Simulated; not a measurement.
# An interface of GaP on Si

This session takes Si and sets out to strain GaP to the base's plane, then build the interface, and read its line-up and energy.

Computed with an electronic-structure code (DFT PBE, scalar-relativistic, plane waves, PAW, unless a step's input says otherwise).

2 further runs of the same task are left out: 2 set aside as unsound or not needed.

## (1) Starting point

The structure is cubic, space group Fd-3m (No. 227). The conventional cell has a = 5.470 Å, b = 5.470 Å, c = 5.470 Å, α = 90.00°, β = 90.00°, γ = 90.00°. Si (site symmetry -43m) is surrounded by 4 Si at 2.37 Å.

Structure file:

```
CELL_PARAMETERS angstrom
0.00000 2.73488 2.73488
2.73488 0.00000 2.73488
2.73488 2.73488 0.00000
ATOMIC_POSITIONS crystal
Si 0.50000 0.50000 0.50000
Si 0.75000 0.75000 0.75000
```

It is the result of an earlier relaxation at this level (volume 20.46 Å³/atom; gap on the mesh: 0.62 eV).

## (2) The film's bulk: GaP

Relaxed beforehand at this level: -2269.7787 eV/atom, gap on the mesh 1.58 eV.

```
Ga P
1.0
     0.00000    2.75254    2.75254
     2.75254    0.00000    2.75254
     2.75254    2.75254    0.00000
Ga P
1 1
Cartesian
  0.0000 0.0000 0.0000
  4.1288 4.1288 4.1288
```


## (3) The film's bulk on the base's lattice

The (110) plane of GaP is fitted to the (110) plane of Si, a strain of -0.6 % along x and -0.6 % along y; the third vector and the atoms relax.

Contents of input.yaml:

```yaml
crystal:
  lattice:
    - [3.8677060746, 0.0, 0.0]
    - [0.0, 5.469762386, 0.0]
    - [-1.9338530373, 2.734881193, 1.961425167]
  atoms:
    - { symbol: Ga, position: [0.0, 0.0, 0.0] }
    - { symbol: P, position: [0.5, 0.25, 0.0] }
basis:
  ecutwfc: 420
kpoints:
  mp_grid: { grid: [7, 5, 13] }
hamiltonian:
  xc: pbe
scf:
  occupations: { method: gaussian, width: 0.02 }
output:
  forces: true
  stress: true
  eigenvalues: true
relax:
  adjacent_minimum: "off"
  f_tol: 0.01
  max_steps: 50
  cell: { fix: [a, b, gamma], stress_tol: 0.1 }
```

The run is started by

```sh
> dft run input.yaml --threads 4 --pin off --max-ram 10240MiB --backend cpu --events-out ev --progress --plain --runs-dir out
```

Standard output (excerpt; [...] marks lines left out):

```text
Warning: crystal.symmetry: narrowed to the stabiliser of the k-point mesh — unitary ops 4 → 1; excluded 3 operations that carry a point of the 7×5×13 mesh (shift [0, 0, 0]) off the mesh (the run samples exactly the mesh kpoints.mp_grid names, as under crystal.symmetry.detect: false, and [...]
Warning: RAYON_NUM_THREADS=4 ignored (pool sized by the plan → 4); use --threads N
[...]
Pseudopotentials: kind: paw
Pseudopotential: Ga, paw, valence charge 13, recommended cutoff 420 eV (normal), Ga.paw
Pseudopotential: P, paw, valence charge 5, recommended cutoff 420 eV (normal), P.paw
Functional definition: PBE
[...]
Crystal: 2 atoms, lattice volume = 41.495 Å³
Basis set: ecut = 420 eV, 853 PW (Γ), exchange–correlation on 54×80×54 points (8 copies of the dense FFT grid, shifted against one another)
[...]
        0.000497       0.989222      -0.001241
        0.000036      -0.001241      -0.001700
  P = ⅓ Tr σ = 0.7729 GPa (7.729 kbar)
--- Band table (eV; the first three rows and the last of 228) ---
  k-point 0: bands = ["-7.6709", "-7.6705", "-7.6691", "-7.5773", "-7.5762", "-5.5115", "6.7812", "6.8444", "6.8557", "8.4822", "10.6658", "10.7150", "10.7787"]
[...]
--- Relaxed structure (3 steps of the walk, 3 accepted, 1 SCFs on fresh bases) ---
  F+E_penalty+E_count = -4539.55656572 eV   max|allowed force component| = 2.521e-3 eV/Å   (the final SCF, on the basis selected at the relaxed cell)
  cell:  # Å, volume = 41.3237 Å³
    - [3.867706074589831, 1.7326313004168816e-10, 8.869123556883103e-6]
    - [2.450310683654173e-10, 5.469762381825073, -0.0002137094146587067]
    - [-1.9338485393843523, 2.734804555865416, 1.9532262410577492]
  atoms:
    - { symbol: Ga, position: [1.9395059646860198e-7, -0.0007041079253447654, 9.577425614222704e-7] }
    - { symbol: P, position: [0.4999998060494036, 0.2507041079253448, -9.577425614222644e-7] }
```

Run time: 14 s. Hardware: 4 threads of Intel Xeon Platinum 8259CL at 2.50GHz (Skylake/Cascade Lake), shared host; peak memory 0.57 GiB.

The steps of the relaxation:

```
step  energy from step 1 (eV/cell)  largest force component (eV/Å)  pressure (GPa)  volume (Å³)
   1                        0.0000                          0.0984            0.46        41.49
   2                       -0.0007                          0.0470            0.68        41.38
   3                       -0.0009                          0.0026            0.77        41.32
   4                       -0.0009                          0.0025            0.77        41.32
```

Step 1 is the start. Step 4 repeats the geometry before it on a plane-wave basis chosen anew for that cell, so its energy need not be comparable with the rows above.

Lengths and angles in the start's conventional setting:

|  | before | after | change |
| --- | --- | --- | --- |
| a (Å) | 3.868 | 3.868 | 0.0 % |
| b (Å) | 3.923 | 3.907 | -0.4 % |
| c (Å) | 5.470 | 5.470 | 0.0 % |
| volume (Å³/atom) | 20.75 | 20.66 | -0.4 % |
| shortest distance (Å) | 2.368 | 2.373 | +0.2 % |
| space group (0.01 Å) | Imm2 | Imm2 | same |

The pressure that remains comes from the held plane.

## (4) Band edges of the strained film

Contents of input.yaml:

```yaml
crystal:
  lattice:
    - [3.8677060746, 2.0e-10, 8.8691e-06]
    - [2.0e-10, 5.4697623818, -0.0002137094]
    - [-1.9338485394, 2.7348045559, 1.9532262411]
  atoms:
    - { symbol: Ga, position: [1.94e-07, -0.0007041079, 9.577e-07] }
    - { symbol: P, position: [0.499999806, 0.2507041079, -9.577e-07] }
basis:
  ecutwfc: 420
kpoints:
  mp_grid: { grid: [7, 5, 13] }
  band_path: { path: [VBM, CBM], npoints: 2 }
hamiltonian:
  xc: pbe
scf:
  occupations: { method: gaussian, width: 0.02 }
output:
  forces: true
  stress: true
  eigenvalues: true
```

The run is started by

```sh
> dft run input.yaml --threads 4 --pin off --max-ram 10240MiB --backend cpu --events-out ev --progress --plain --runs-dir out
```

Standard output (excerpt; [...] marks lines left out):

```text
[...]
SCF converged after 6 iterations
Free energy (F): -4539.556566 eV
[...]
E sigma→0 (E₀):  -4539.556566 eV
Fermi energy:    7.662134 eV
[...]
--- Forces (eV/Å), atoms counted from 1 ---
  atom   1  Ga    -0.00002350     0.00251953     0.00013801
  atom   2  P      0.00002349    -0.00251773    -0.00013806
[...]
--- Stress (GPa, compression-positive) ---
        1.330778       0.000560       0.000213
        0.000560       0.988910      -0.001240
        0.000213      -0.001240      -0.002052
  P = ⅓ Tr σ = 0.7725 GPa (7.725 kbar)
--- Band table (eV; the first three rows and the last of 228) ---
  k-point 0: bands = ["-7.6711", "-7.6707", "-7.6693", "-7.5775", "-7.5764", "-5.5115", "6.7812", "6.8444", "6.8557", "8.4823", "10.6658", "10.7150", "10.7787"]
[...]
```

Run time: 7.8 s. Hardware: 4 threads of Intel Xeon Platinum 8259CL at 2.50GHz (Skylake/Cascade Lake), shared host; peak memory 0.53 GiB.

## (5) The interface cell

8 atoms of GaP (110) lie on 8 atoms of Si (110), repeated as a superlattice. The planes that meet are Si and GaP at one interface, Si and GaP at the other. The film is shifted by (0, 0) of the plane's vectors.

The stack as built. Layers, bottom to top:

```csv
plane,atoms per cell,height over the lowest (Å)
1,Si2,0.00
2,Si2,1.93
3,Si2,3.87
4,Si2,5.80
5,GaP,8.20
6,GaP,10.15
7,GaP,12.11
8,GaP,14.06
```

[end of part 1 of 3]
